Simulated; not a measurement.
# MnRu (P-6m2): notebook

One crystal, MnRu, is run at these levels: LDA; tasks: single point, equation of state.

Everything below comes from runs of the program. Logs are shortened: lines on timing, memory, paths and dates and some standing lists are left out, and cuts for length are marked.

## Step 1: Starting point

Symmetry: P-6m2, No. 187, hexagonal system. Conventional cell: a = 2.625 Å, b = 2.625 Å, c = 4.066 Å, α = 90.00°, β = 90.00°, γ = 120.00°. Ru (site symmetry -6m2) is surrounded by 6 Mn at 2.54 Å and 6 Ru at 2.63 Å. Mn (site symmetry -6m2) is surrounded by 6 Ru at 2.54 Å and 6 Mn at 2.63 Å.

The cell comes from a database or a generator and needn't be the stable form of this composition.

## Step 2: Single point, LDA, collinear spin, ferromagnetic start, 11.40 Å³/atom (volume scaled by 0.94)

Input file input.yaml:

```yaml
crystal:
  lattice:
    - [2.5716282044, 0.0, 0.0]
    - [-1.2858141022, 2.2270953541, 0.0]
    - [0.0, 0.0, 3.982514329]
  atoms:
    - { symbol: Ru, position: [0.3333333333, 0.6666666667, 0.0], spin: 1.0 }
    - { symbol: Mn, position: [0.6666666667, 0.3333333333, 0.5], spin: 4.0 }
hamiltonian:
  xc: lda
  pseudopotentials: { kind: paw }
magnetization:
  spin_polarized: true
kpoints:
  mp_grid: { grid: [12, 12, 7] }
scf:
  occupations: { method: fermi_dirac, width: 0.05 }
output:
  forces: true
  stress: true
  eigenvalues: true
  write_density: true
  write_potential: true
  elf: true
  volumetric_format: npy
```

Potentials or basis: built-in PAW.

Launch:

```console
$ dft run input.yaml --threads 2 --pin off --max-ram 5632MiB --backend cpu --events-out ev --progress --plain --runs-dir out
```

The program printed:

```text
Warning: RAYON_NUM_THREADS=2 ignored (pool sized by the plan → 2); use --threads N
Engine: dft, x86_64-unknown-linux-gnu
Pseudopotentials: kind: paw
Pseudopotential: Ru, paw, valence charge 16, recommended cutoff 420 eV (normal), Ru.paw
Pseudopotential: Mn, paw, valence charge 15, recommended cutoff 420 eV (normal), Mn.paw
Functional definition: SPW92
  exchange = slater_x
  correlation = pw_c
Crystal: 2 atoms, lattice volume = 22.809 Å³
Basis set: ecut = 420 eV, 439 PW (Γ)
Bands: 22, of which v1, the nominal top of the filled ones, is band 16 counted from 1 (15 counted from 0)
Symmetry: 12 space group operations
Space group: P-6m2 (ITA 187), of the structure as read, at distance tolerance 2.8e-5 Å
Magnetic group: BNS 187.209 (UNI 1439), of the structure as read, at distance tolerance 2.8e-5 Å
k-points: 76 of 1008 (time reversal used)
Non-local potential: Ru, projectors of the file, l = 0: 3, l = 1: 2, l = 2: 2, l = 3: 1
Non-local potential: Mn, projectors of the file, l = 0: 3, l = 1: 2, l = 2: 3, l = 3: 1
PAW form: soft (Blöchl's): semilocal exchange-correlation on the pseudo side does not see the compensation charge
PAW frozen core: Ru, regenerated for the run's functional, and the local potential with it (the file was generated under x = pbe(κ = 0.804, μ = 0.2195149727645171), c = pbe(β = 0.06672455060314922))
PAW frozen core: Mn, regenerated for the run's functional, and the local potential with it (the file was generated under x = pbe(κ = 0.804, μ = 0.2195149727645171), c = pbe(β = 0.06672455060314922))
PAW one-centre angular grid: Ru, 590 points (default); XC on 64 Gauss nodes
PAW one-centre angular grid: Mn, 590 points (default); XC on 64 Gauss nodes
Initial density: superposition of atomic densities (chi_scale 0.1, normalization cell)
Starting moments: Σ|m| = 5 μB on 2 of 2 sites
[... 12 lines left out ...]
SCF iter   9: F=—  HF=-9599.561817 eV  |F-HF|=—  |Δ(HF+E_count)|=   6.76e-7  Δρ=6.12e-5 (↑6.12e-5 ↓1.20e-5)  dr2=8.65e-7  dr2_m=1.66e-7  M=0.000 μB ∫|m|=0.000 μB  β_m=0.79  ethr=1.41e-8  ⟨swp⟩=1.2  Hψ=3673  notcnv=0  defer=135
SCF iter  10: F=—  HF=-9599.561817 eV  |F-HF|=—  |Δ(HF+E_count)|=   1.85e-8  Δρ=1.30e-5 (↑1.30e-5 ↓9.93e-6)  dr2=1.24e-7  dr2_m=1.36e-9  M=0.000 μB ∫|m|=0.000 μB  β_m=0.79  ethr=2.79e-9  ⟨swp⟩=1.6  Hψ=3718  notcnv=0  defer=135
SCF iter  11: F=—  HF=-9599.561817 eV  |F-HF|=—  |Δ(HF+E_count)|=   5.73e-9  Δρ=1.30e-6 (↑1.30e-6 ↓8.33e-7)  dr2=1.77e-10  dr2_m=1.65e-10  M=0.000 μB ∫|m|=0.000 μB  β_m=0.78  ethr=4.00e-10  ⟨swp⟩=2.1  Hψ=4019  notcnv=0  defer=135
SCF iter  12: F=-9599.561817 eV  HF=-9599.561817 eV  |F-HF|=5.34e-9  |Δ(HF+E_count)|=  6.97e-10  Δρ=2.17e-6 (↑2.00e-6 ↓2.17e-6)  dr2=5.69e-9  dr2_m=2.58e-12  M=-0.000 μB ∫|m|=0.000 μB  ethr=1.00e-12  ⟨swp⟩=7.2  Hψ=18741  notcnv=0
SCF 1 converged in 12 iterations: F = -9599.561817 eV  dr2 = 5.69e-9
WARN: the starting moments were not kept: the SCF closed with an absolute magnetisation of 2.4e-6 μB, where they sum to 5 μB in size (2 sites). That is at most 0.1 of that sum. Measured as dr2_m measures the in/out step, that magnetisation stands 4.6e-12 eV from none, at or under the dr2_threshold of 1.0e-7 eV: it is no larger than a step whose dr2_m would equal this threshold. The system may hold no moment; this SCF shows only that its start led to no more than that. To try another start: raise the starting moments (crystal.atoms[].spin, magnetization.per_species, magnetization.initial_magnetization, or on a non-collinear deck that types none of these the spinor_matrix: blocks that start its atoms; where the total moment is fixed, keep their sum and leave initial_magnetization as it is; typed ones take the place of any that the run laid by itself, positive ones on a crystal's lanthanoids without a Hubbard term where scf.initial_density.shell_occupations: [] is typed) or, if the notice of its spin-set hold's release reads "site moments contracting" or "site moments show no strong build", lengthen the hold (scf.mixing.spin_hold: { on: { confirm: 4 } }). Each may lead to a state that holds a moment. A second SCF, from the converged charge density, with the starting moments and any scf.initial_density.shell_occupations laid on it anew, would have followed, and was not run: the deck does not ask for one (magnetization.retry_lost_moments is false, the default). To let it run, set magnetization.retry_lost_moments: true and run the deck again, where that key's refused combinations let it; where memory then withholds it, that run's warning says so.
SCF converged after 12 iterations
Magnetization: -0.0000 μB (15.5000 up, 15.5000 down)
Absolute magnetization: 0.0000 μB (∫|ρ↑−ρ↓|, with the PAW one-centre terms)
Spin contamination: 0.0000 ħ² per cell (⟨S²⟩ above its minimum at these occupations)
Per-site moments (μB) at R_I (Å): [(6.648446163982767e-7, 1.0245896318243604), (-1.6432385354668783e-6, 1.0245896318243604)]
Free energy (F): -9599.561817 eV
Harris-Foulkes:  -9599.561817 eV  (|F-HF|=5.34e-9)
Internal energy: -9599.547227 eV  (E = F + TS)
E sigma→0 (E₀):  -9599.554522 eV
Entropy (-TS):   -0.014589 eV (-7.295 meV/atom)
Fermi energy:    23.441327 eV
--- Per-component energies (eV) ---
  E_band       = -162.561282
  E_kinetic    = 829.125079
  E_local      = -2712.666720  (includes V_loc(G=0)·N_el)
  E_nonlocal   = 589.922478
  E_hartree    = 1019.951709
  E_xc         = -307.001010
  E_vxc        = -390.162876  (∫ρ·V_xc dr)
  E_paw        = -4580.705921  (= ΣΔE_a)
  E_vpaw       = -518.684167  (= ΣTr[D̂ρ^β])
  E_aug_tail   = -0.000232  (compensation charges beyond the density's cutoff)
  E_ewald      = -4439.128249
  E_core_change = 0.955638  (= ΣΔE_core)
  E_smearing   = -0.014589  (= −TS)
  E_closure    = -0.000000  (closes the sum)
  Σ components = -9599.561817   (vs F -9599.561817, Δ=0.00e0)
--- Forces (eV/Å), atoms counted from 1 ---
  atom   1  Ru    -0.00000000     0.00000000     0.00000000
  atom   2  Mn     0.00000000    -0.00000000     0.00000000
  max |Σ_I F_I| component: 2.54e-17 eV/Å
--- Stress (GPa, compression-positive) ---
        9.340343      -0.000000       0.000000
        0.000000       9.340343       0.000000
        0.000000       0.000000      10.334528
  P = ⅓ Tr σ = 9.6717 GPa (96.717 kbar)
--- Band table (eV; the first three rows and the last of 152) ---
  k-point 0 ↑: bands = ["-55.0046", "-49.4469", "-24.2709", "-23.8718", "-23.8718", "-19.4163", "-18.8643", "-18.8643", "15.0551", "17.3146", "20.8780", "20.8780", "22.1254", "22.6081", "22.6081", "22.6663", "22.6663", "25.0553", "25.0656", "25.0656", "34.6061", "39.4980"]
  k-point 1 ↑: bands = ["-55.0042", "-49.4477", "-24.2579", "-23.8715", "-23.8715", "-19.4351", "-18.8647", "-18.8647", "15.2983", "17.3878", "20.7957", "20.7957", "22.0023", "22.3633", "22.3633", "23.0190", "23.0190", "24.3088", "25.0846", "25.0846", "35.5350", "39.3339"]
  k-point 2 ↑: bands = ["-55.0033", "-49.4497", "-24.2283", "-23.8709", "-23.8709", "-19.4777", "-18.8656", "-18.8656", "15.9522", "17.5737", "20.6606", "20.6606", "21.6127", "22.0673", "22.0673", "22.8608", "23.5947", "23.5947", "25.0376", "25.0376", "37.4559", "39.1238"]
  k-point 75 ↓: bands = ["-54.9240", "-49.2232", "-24.1903", "-24.1645", "-24.1603", "-19.7193", "-19.6918", "-19.2675", "18.7730", "19.0354", "19.8763", "19.9428", "20.4730", "21.8389", "22.8259", "23.3026", "24.8863", "25.1610", "30.7243", "33.0006", "33.1123", "35.3374"]
```

rho_z.tsv:

```text
# z_ang	rho[e/angstrom^3]	rho_spin[e/angstrom^3]
# format = dft-planar-average/11
# lattice	2.571628204	0.000000000	0.000000000
# lattice	-1.285814102	2.227095354	0.000000000
# lattice	0.000000000	0.000000000	3.982514329
# sites	2
# site	44	0.000000000	1.484730236	0.000000000
# site	25	1.285814102	0.742365118	1.991257164
0.000000	2.435966e0	1.050813e-7
0.147501	2.321607e0	1.057433e-7
0.295001	1.987648e0	1.063458e-7
0.442502	1.503389e0	1.136880e-7
0.590002	1.017548e0	1.236708e-7
0.737503	6.626543e-1	1.172168e-7
[... 19 lines left out ...]
3.687513	1.987648e0	1.063458e-7
3.835014	2.321607e0	1.057433e-7
```

v_z.tsv:

```text
# z_ang	v_es[eV]	v_tot_up[eV]	v_tot_dn[eV]
# format = dft-planar-average/11
# xc	lda
# density_cutoff_ev	1680
# datasets	Ru=:simpson_from_first_knot:soft:shift=-1722341	Mn=:simpson_from_first_knot:soft:shift=-2089392
# lattice	2.571628204	0.000000000	0.000000000
# lattice	-1.285814102	2.227095354	0.000000000
# lattice	0.000000000	0.000000000	3.982514329
# sites	2
# site	44	0.000000000	1.484730236	0.000000000
# site	25	1.285814102	0.742365118	1.991257164
0.000000	-8.584590e0	-2.595849e1	-2.595849e1
0.147501	-7.046729e0	-2.422433e1	-2.422433e1
0.295001	-2.798311e0	-1.937473e1	-1.937473e1
0.442502	3.271759e0	-1.233497e1	-1.233497e1
0.590002	9.931834e0	-4.498504e0	-4.498503e0
0.737503	1.577950e1	2.486678e0	2.486679e0
[... 19 lines left out ...]
3.687513	-2.798311e0	-1.937473e1	-1.937473e1
3.835014	-7.046729e0	-2.422433e1	-2.422433e1
```

Run time: 27 s. Hardware: 2 threads of Intel Xeon at 2.50GHz (Skylake/Cascade Lake), shared host; peak memory 0.4 GiB.

Results:

```yaml
Free_energy: -9599.5618 eV
Pressure: 9.7 GPa
Band_gap_on_the_k_mesh: none (metal or under the smearing width)
Net_moment: 0.00 μB per cell
Absolute_moment: 0.00 μB per cell
```

Caveat: the starting moments collapsed, and a magnetic state may lie lower; the PAW data sets come from PBE, with cores solved anew for the run's functional, which leaves a small shift of forces and pressure; the starting moments weren't kept.

## Step 3: Single point, LDA, collinear spin, ferromagnetic start, 11.65 Å³/atom (volume scaled by 0.96)

input.yaml: that of step 2 with these lines changed.

```diff
@@ -2,5 +2,5 @@
   lattice:
-    - [2.5716282044, 0.0, 0.0]
-    - [-1.2858141022, 2.2270953541, 0.0]
-    - [0.0, 0.0, 3.982514329]
+    - [2.5897388589, 0.0, 0.0]
+    - [-1.2948694294, 2.242779641, 0.0]
+    - [0.0, 0.0, 4.0105611286]
   atoms:
@@ -21,5 +21 @@
   eigenvalues: true
-  write_density: true
-  write_potential: true
-  elf: true
-  volumetric_format: npy
```

Potentials or basis: built-in PAW.

Launch:

```console
$ dft run input.yaml --threads 2 --pin off --max-ram 5632MiB --backend cpu --events-out ev --progress --plain --runs-dir out
```

Run time: 22 s. Hardware: 2 threads of Intel Xeon at 2.50GHz (Skylake/Cascade Lake), shared host; peak memory 0.4 GiB.

The run converged. Its results:

```yaml
Free_energy: -9599.5790 eV
Pressure: 1.9 GPa
Band_gap_on_the_k_mesh: none (metal or under the smearing width)
Net_moment: 0.00 μB per cell
Absolute_moment: 0.00 μB per cell
```

Caveat: the starting moments collapsed, and a magnetic state may lie lower; the PAW data sets come from PBE, with cores solved anew for the run's functional, which leaves a small shift of forces and pressure; the starting moments weren't kept.

## Step 4: Single point, LDA, collinear spin, ferromagnetic start, 11.89 Å³/atom (volume scaled by 0.98)

input.yaml: that of step 3 with these lines changed.

```diff
@@ -2,5 +2,5 @@
   lattice:
-    - [2.5897388589, 0.0, 0.0]
-    - [-1.2948694294, 2.242779641, 0.0]
-    - [0.0, 0.0, 4.0105611286]
+    - [2.6075996913, 0.0, 0.0]
+    - [-1.3037998456, 2.2582475756, 0.0]
+    - [0.0, 0.0, 4.038221045]
   atoms:
```

Launch:

```console
$ dft run input.yaml --threads 2 --pin off --max-ram 5632MiB --backend cpu --events-out ev --progress --plain --runs-dir out
```

Wall time 22 s (2 threads of Intel Xeon at 2.50GHz (Skylake/Cascade Lake), shared host); peak memory 0.4 GiB.

Results (log left out):

```
Free energy            : -9599.5739 eV
Pressure               : -5.1 GPa
Band gap on the k mesh : none (metal or under the smearing width)
Net moment             : 0.00 μB per cell
Absolute moment        : 0.00 μB per cell
```

Caveat: the starting moments collapsed, and a magnetic state may lie lower; the PAW data sets come from PBE, with cores solved anew for the run's functional, which leaves a small shift of forces and pressure; the starting moments weren't kept.

## Step 5: Single point, LDA, collinear spin, ferromagnetic start, 12.13 Å³/atom

input.yaml: that of step 4 with these lines changed.

```diff
@@ -2,5 +2,5 @@
   lattice:
-    - [2.6075996913, 0.0, 0.0]
-    - [-1.3037998456, 2.2582475756, 0.0]
-    - [0.0, 0.0, 4.038221045]
+    - [2.6252191426, 0.0, 0.0]
+    - [-1.3126095713, 2.273506468, 0.0]
+    - [0.0, 0.0, 4.06550715]
   atoms:
```

Launch:

```console
$ dft run input.yaml --threads 2 --pin off --max-ram 5632MiB --backend cpu --events-out ev --progress --plain --runs-dir out
```

Wall time 25 s (2 threads of Intel Xeon at 2.50GHz (Skylake/Cascade Lake), shared host); peak memory 0.4 GiB.

Results (log left out):

```yaml
Free_energy: -9599.5489 eV
Pressure: -11.3 GPa
Band_gap_on_the_k_mesh: none (metal or under the smearing width)
Net_moment: 0.00 μB per cell
Absolute_moment: 0.00 μB per cell
```

Caveat: the starting moments collapsed, and a magnetic state may lie lower; the PAW data sets come from PBE, with cores solved anew for the run's functional, which leaves a small shift of forces and pressure; the starting moments weren't kept.

## Step 6: Single point, LDA, collinear spin, ferromagnetic start, 12.38 Å³/atom (volume scaled by 1.02)

input.yaml: that of step 5 with these lines changed.

```diff
@@ -2,5 +2,5 @@
   lattice:
-    - [2.6252191426, 0.0, 0.0]
-    - [-1.3126095713, 2.273506468, 0.0]
-    - [0.0, 0.0, 4.06550715]
+    - [2.6426052065, 0.0, 0.0]
+    - [-1.3213026033, 2.288563241, 0.0]
+    - [0.0, 0.0, 4.0924318231]
   atoms:
@@ -21 +21,5 @@
   eigenvalues: true
+  write_density: true
+  write_potential: true
+  elf: true
+  volumetric_format: npy
```

Potentials or basis: built-in PAW.

Launch:

```console
$ dft run input.yaml --threads 2 --pin off --max-ram 5632MiB --backend cpu --events-out ev --progress --plain --runs-dir out
```

Wall time 28 s (2 threads of Intel Xeon at 2.50GHz (Skylake/Cascade Lake), shared host); peak memory 0.41 GiB.

It converged, with:

```
Free energy            : -9599.5062 eV
Pressure               : -16.8 GPa
Band gap on the k mesh : none (metal or under the smearing width)
Net moment             : 0.00 μB per cell
Absolute moment        : 0.00 μB per cell
```

Caveat: the starting moments collapsed, and a magnetic state may lie lower; the PAW data sets come from PBE, with cores solved anew for the run's functional, which leaves a small shift of forces and pressure; the starting moments weren't kept.

## Step 7: Single point, LDA, collinear spin, ferromagnetic start, 12.62 Å³/atom (volume scaled by 1.04)

input.yaml: that of step 6 with these lines changed.

```diff
@@ -2,5 +2,5 @@
   lattice:
-    - [2.6426052065, 0.0, 0.0]
-    - [-1.3213026033, 2.288563241, 0.0]
-    - [0.0, 0.0, 4.0924318231]
+    - [2.6597654614, 0.0, 0.0]
+    - [-1.3298827307, 2.3034244577, 0.0]
+    - [0.0, 0.0, 4.1190068003]
   atoms:
@@ -21,5 +21 @@
   eigenvalues: true
-  write_density: true
-  write_potential: true
-  elf: true
-  volumetric_format: npy
```

Launch:

```console
$ dft run input.yaml --threads 2 --pin off --max-ram 5632MiB --backend cpu --events-out ev --progress --plain --runs-dir out
```

It took 25 s on 2 threads of Intel Xeon at 2.50GHz (Skylake/Cascade Lake), shared host; peak memory 0.4 GiB.

The run converged. Its results:

```
Free energy            : -9599.4477 eV
Pressure               : -21.7 GPa
Band gap on the k mesh : none (metal or under the smearing width)
Net moment             : 0.00 μB per cell
Absolute moment        : 0.00 μB per cell
```

Caveat: the starting moments collapsed, and a magnetic state may lie lower; the PAW data sets come from PBE, with cores solved anew for the run's functional, which leaves a small shift of forces and pressure; the starting moments weren't kept.

## Step 8: Single point, LDA, collinear spin, ferromagnetic start, 12.86 Å³/atom (volume scaled by 1.06)

input.yaml: that of step 7 with these lines changed.

```diff
@@ -2,5 +2,5 @@
   lattice:
-    - [2.6597654614, 0.0, 0.0]
-    - [-1.3298827307, 2.3034244577, 0.0]
-    - [0.0, 0.0, 4.1190068003]
+    - [2.6767070995, 0.0, 0.0]
+    - [-1.3383535497, 2.3180963466, 0.0]
+    - [0.0, 0.0, 4.1452432198]
   atoms:
```

Launch:

```console
$ dft run input.yaml --threads 2 --pin off --max-ram 5632MiB --backend cpu --events-out ev --progress --plain --runs-dir out
```

Run time: 53 s. Hardware: 2 threads of Intel Xeon at 2.50GHz (Skylake/Cascade Lake), shared host; peak memory 0.41 GiB.

It converged, with:

* Free energy: -9599.3752 eV
* Pressure: -26.1 GPa
* Band gap on the k mesh: none (metal or under the smearing width)
* Net moment: 0.00 μB per cell
* Absolute moment: 0.00 μB per cell

Caveat: the starting moments collapsed, and a magnetic state may lie lower; the PAW data sets come from PBE, with cores solved anew for the run's functional, which leaves a small shift of forces and pressure; the starting moments weren't kept.

## Step 9: Equation of state, LDA, collinear spin, ferromagnetic start

Potentials or basis: built-in PAW.

No new run: the results of the series are fitted here.

What came out:

* Equilibrium volume: 11.71 Å³/atom
* Bulk modulus at fixed shape and positions: 345 GPa
* Pressure derivative of the bulk modulus: 4.6

Energy against volume, from the lowest point:
```tsv
volume (Å³/atom)	energy (meV/atom)
11.404	8.61
11.647	0.00
11.890	2.55
12.132	15.05
12.375	36.41
12.618	65.66
12.860	101.90
```

Caveat: the cell was scaled at fixed shape and fractional positions, which overstates the stiffness of a crystal with free parameters, most of all of layers and chains.
